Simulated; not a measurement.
# TiCO (singlet): from a generated start to a stationary point

Where does this start of TiCO (singlet) end when it is relaxed?

Program: an electronic-structure code, Gaussian basis. Level of theory: RKS PBE0/def2-TZVP. These are calculated values, not measurements.

### 1 Where the work starts

3 atoms, charge 0, spin multiplicity 1.

Atoms are counted from 1 here; the program's logs count them from 0.

Bond lengths: Ti1–C2 2.445 Å, Ti1–O3 2.707 Å, C2–O3 1.204 Å. Angles: C2–Ti1–O3 26.4°, Ti1–C2–O3 89.0°, Ti1–O3–C2 64.6°.

Coordinates:

```xyz
3
charge 0, multiplicity 1
Ti   -0.9226   -0.1413   -0.0011
C     1.5038   -0.4422    0.0042
O     1.6313    0.7548    0.0002
```

The start was built by rule and, where that kept it together, relaxed with GFN2-xTB. Sticks and bond lists go by distance. 

### 2 The run

File in.yaml:

```yaml
crystal:
  periodic: [false, false, false]
  atoms:
    - {symbol: Ti, position_ang: [-0.922588, -0.141320, -0.001105]}
    - {symbol: C, position_ang: [1.503783, -0.442229, 0.004175]}
    - {symbol: O, position_ang: [1.631314, 0.754782, 0.000172]}
basis:
  gaussian: {orbitals: def2-TZVP}
hamiltonian: {xc: pbe0}
relax: {f_tol: 0.004, max_steps: 80}
```

Command:

```bash
dft run in.yaml --threads 1 --pin off --events-out ev --progress --plain --max-ram 2176MiB
```

The program printed:

```text
Functional definition: PBE0
  name "PBE0"
  cite "Adamo & Barone, J. Chem. Phys. 110, 6158 (1999) doi:10.1063/1.478522"
  cite "Perdew, Burke & Ernzerhof, Phys. Rev. Lett. 77, 3865 (1996) doi:10.1103/PhysRevLett.77.3865"
  parent pbe
  parameter a = 0.25
  parameter kappa = 0.804
  parameter beta = 0.06672455060314922
  exchange = (1 - a)*pbe_x(kappa = kappa, mu = beta*pi^2/3) + a*exact_x
  correlation = pbe_c(beta = beta)
797 factors; their error is unknown
mean field evaluation 1: about -26173.8641 eV, gradient 6.4e1 eV
mean field evaluation 2: about -25790.1317 eV, gradient 3.0e2 eV
mean field evaluation 4: about -26179.0969 eV, gradient 5.3e1 eV
mean field evaluation 8: about -26185.1245 eV, gradient 3.6e0 eV
mean field evaluation 16: about -26185.2198 eV, gradient 3.9e-1 eV
mean field evaluation 32: about -26185.8370 eV, gradient 2.7e-5 eV
mean field evaluation 64: about -26185.0937 eV, gradient 1.5e1 eV
mean field -26185.83699568 eV, -962.3117601935 hartree, gradient 3.2e-6 eV, S^2 0.000000; 6 other end points of the search recorded, 0 dependent functions left out
the calculation of the forces begins
reference -26185.83702465 eV, -962.3117612580 hartree; 18, 18 occupied and 89, 89 virtual orbitals, 797 factors
relax step   1: F+E_penalty+E_count = -26185.83699568 eV  Δ(F+E_penalty+E_count) = +0.000e0 eV  max|allowed force component| = 4.001e0 eV/Å  Δτ_max = 0.0000 Å  (364 SCF iters, accepted)
these checks for a lower state are left out or cut short: starts, cluster_reference, orbital_swaps, neighbouring_geometries, increment
797 factors; their error is unknown
mean field -26186.40542134 eV, -962.3326494510 hartree, gradient 7.0e-6 eV, S^2 0.000000; 0 other end points of the search recorded, 0 dependent functions left out
the calculation of the forces begins
reference -26186.40545061 eV, -962.3326505266 hartree; 18, 18 occupied and 89, 89 virtual orbitals, 797 factors
relax step   2: F+E_penalty+E_count = -26186.40542134 eV  Δ(F+E_penalty+E_count) = -5.684e-1 eV  max|allowed force component| = 1.631e0 eV/Å  Δτ_max = 0.1949 Å  (89 SCF iters, accepted)
these checks for a lower state are left out or cut short: starts, cluster_reference, orbital_swaps, neighbouring_geometries, increment
797 factors; their error is unknown
mean field evaluation 96: about -26186.7311 eV, gradient 2.3e-1 eV
mean field -26186.73119580 eV, -962.3446214418 hartree, gradient 1.6e-5 eV, S^2 0.000000; 0 other end points of the search recorded, 0 dependent functions left out
the calculation of the forces begins
reference -26186.73122508 eV, -962.3446225177 hartree; 18, 18 occupied and 89, 89 virtual orbitals, 797 factors
relax step   3: F+E_penalty+E_count = -26186.73119580 eV  Δ(F+E_penalty+E_count) = -3.258e-1 eV  max|allowed force component| = 1.306e0 eV/Å  Δτ_max = 0.1146 Å  (83 SCF iters, accepted)
these checks for a lower state are left out or cut short: starts, cluster_reference, orbital_swaps, neighbouring_geometries, increment
797 factors; their error is unknown
mean field evaluation 128: about -26186.6361 eV, gradient 4.1e-5 eV
mean field -26186.63609580 eV, -962.3411265811 hartree, gradient 6.0e-6 eV, S^2 0.000000; 1 other end points of the search recorded, 0 dependent functions left out
the calculation of the forces begins
reference -26186.63612573 eV, -962.3411276811 hartree; 18, 18 occupied and 89, 89 virtual orbitals, 797 factors
relax step   4: F+E_penalty+E_count = -26186.63609580 eV  Δ(F+E_penalty+E_count) = +9.510e-2 eV  max|allowed force component| = 2.341e0 eV/Å  Δτ_max = 0.1954 Å  (143 SCF iters, rejected (line search))
these checks for a lower state are left out or cut short: starts, cluster_reference, orbital_swaps, neighbouring_geometries, increment
797 factors; their error is unknown
mean field -26186.87234685 eV, -962.3498086470 hartree, gradient 1.1e-5 eV, S^2 0.000000; 0 other end points of the search recorded, 0 dependent functions left out
the calculation of the forces begins
reference -26186.87237606 eV, -962.3498097206 hartree; 18, 18 occupied and 89, 89 virtual orbitals, 797 factors
relax step   5: F+E_penalty+E_count = -26186.87234685 eV  Δ(F+E_penalty+E_count) = -1.412e-1 eV  max|allowed force component| = 4.172e-1 eV/Å  Δτ_max = 0.0977 Å  (68 SCF iters, accepted)
these checks for a lower state are left out or cut short: starts, cluster_reference, orbital_swaps, neighbouring_geometries, increment
797 factors; their error is unknown
mean field -26186.87511672 eV, -962.3499104381 hartree, gradient 9.4e-6 eV, S^2 0.000000; 0 other end points of the search recorded, 0 dependent functions left out
the calculation of the forces begins
reference -26186.87514602 eV, -962.3499115148 hartree; 18, 18 occupied and 89, 89 virtual orbitals, 797 factors
relax step   6: F+E_penalty+E_count = -26186.87511672 eV  Δ(F+E_penalty+E_count) = -2.770e-3 eV  max|allowed force component| = 2.408e-1 eV/Å  Δτ_max = 0.0103 Å  (64 SCF iters, accepted)
these checks for a lower state are left out or cut short: starts, cluster_reference, orbital_swaps, neighbouring_geometries, increment
797 factors; their error is unknown
mean field evaluation 160: about -26186.7400 eV, gradient 8.2e-1 eV
mean field -26186.87581053 eV, -962.3499359352 hartree, gradient 7.1e-6 eV, S^2 0.000000; 0 other end points of the search recorded, 0 dependent functions left out
the calculation of the forces begins
reference -26186.87583983 eV, -962.3499370117 hartree; 18, 18 occupied and 89, 89 virtual orbitals, 797 factors
relax step   7: F+E_penalty+E_count = -26186.87581053 eV  Δ(F+E_penalty+E_count) = -6.938e-4 eV  max|allowed force component| = 5.460e-2 eV/Å  Δτ_max = 0.0079 Å  (66 SCF iters, accepted)
these checks for a lower state are left out or cut short: starts, cluster_reference, orbital_swaps, neighbouring_geometries, increment
797 factors; their error is unknown
mean field -26186.87593521 eV, -962.3499405168 hartree, gradient 5.8e-6 eV, S^2 0.000000; 0 other end points of the search recorded, 0 dependent functions left out
the calculation of the forces begins
reference -26186.87596449 eV, -962.3499415931 hartree; 18, 18 occupied and 89, 89 virtual orbitals, 797 factors
relax step   8: F+E_penalty+E_count = -26186.87593521 eV  Δ(F+E_penalty+E_count) = -1.247e-4 eV  max|allowed force component| = 5.442e-4 eV/Å  Δτ_max = 0.0027 Å  (67 SCF iters, accepted)
797 factors; their error is unknown
mean field evaluation 192: about -26186.7421 eV, gradient 1.0e-4 eV
mean field evaluation 224: about -26186.4492 eV, gradient 5.6e-3 eV
mean field evaluation 256: about -26186.7021 eV, gradient 8.9e0 eV
mean field -26186.87593521 eV, -962.3499405168 hartree, gradient 5.7e-6 eV, S^2 0.000000; 4 other end points of the search recorded, 0 dependent functions left out
the calculation of the forces begins
reference -26186.87596449 eV, -962.3499415931 hartree; 18, 18 occupied and 89, 89 virtual orbitals, 797 factors
Total energy: -26186.87596449 eV, -962.3499415931 hartree
Atom 0 at    -0.530240    -0.022002    -0.000844 Å, force    -0.000345     0.000246    -0.000001 eV/Å
Atom 1 at     1.469646    -0.506107     0.004341 Å, force     0.000544     0.000188     0.000000 eV/Å
Atom 2 at     1.273103     0.699342    -0.000255 Å, force    -0.000200    -0.000434     0.000001 eV/Å
Dipole moment:    -0.649038     0.067207    -0.001365 e Å
```

Wall time 96 s (1 thread of Intel Xeon Platinum 8375C at 2.90GHz, shared host); peak memory 0.25 GiB.

Along the way: (the energy doesn't fall at every step)

```csv
step,energy from step 1 (eV),largest force component (eV/Å)
1,0.0000,4.0008
2,-0.5684,1.6306
3,-0.8942,1.3064
4,-0.7991,2.3413
5,-1.0354,0.4172
6,-1.0381,0.2408
7,-1.0388,0.0546
8,-1.0389,0.0005
```

Distances of close pairs at the start and the end, largest changes first:

```csv
bond,before (Å),after (Å),change (Å)
Ti1–O3,2.707,1.942,-0.764
Ti1–C2,2.445,2.058,-0.387
C2–O3,1.204,1.221,+0.018
```

Mulliken charges at the end point, from the report:

```csv
atom,value (e)
Ti1,0.36
C2,-0.13
O3,-0.23
```

At the end: Bond lengths: Ti1–C2 2.058 Å, Ti1–O3 1.942 Å, C2–O3 1.221 Å. Angles: C2–Ti1–O3 35.4°, Ti1–C2–O3 67.1°, Ti1–O3–C2 77.5°.

### 3 Outcome

| quantity | value |
| --- | --- |
| steps | 8 |
| energy gained | 1.039 eV |
| shift from the start (rms) | 0.319 Å |
| total energy | -26186.8760 eV |
| dipole moment | 3.13 D |

What this shows: Ti1–O3 went from 2.707 to 1.942 Å. No vibrations were run, so this is a stationary point, not a proven minimum, and this spin need not be the ground state's.
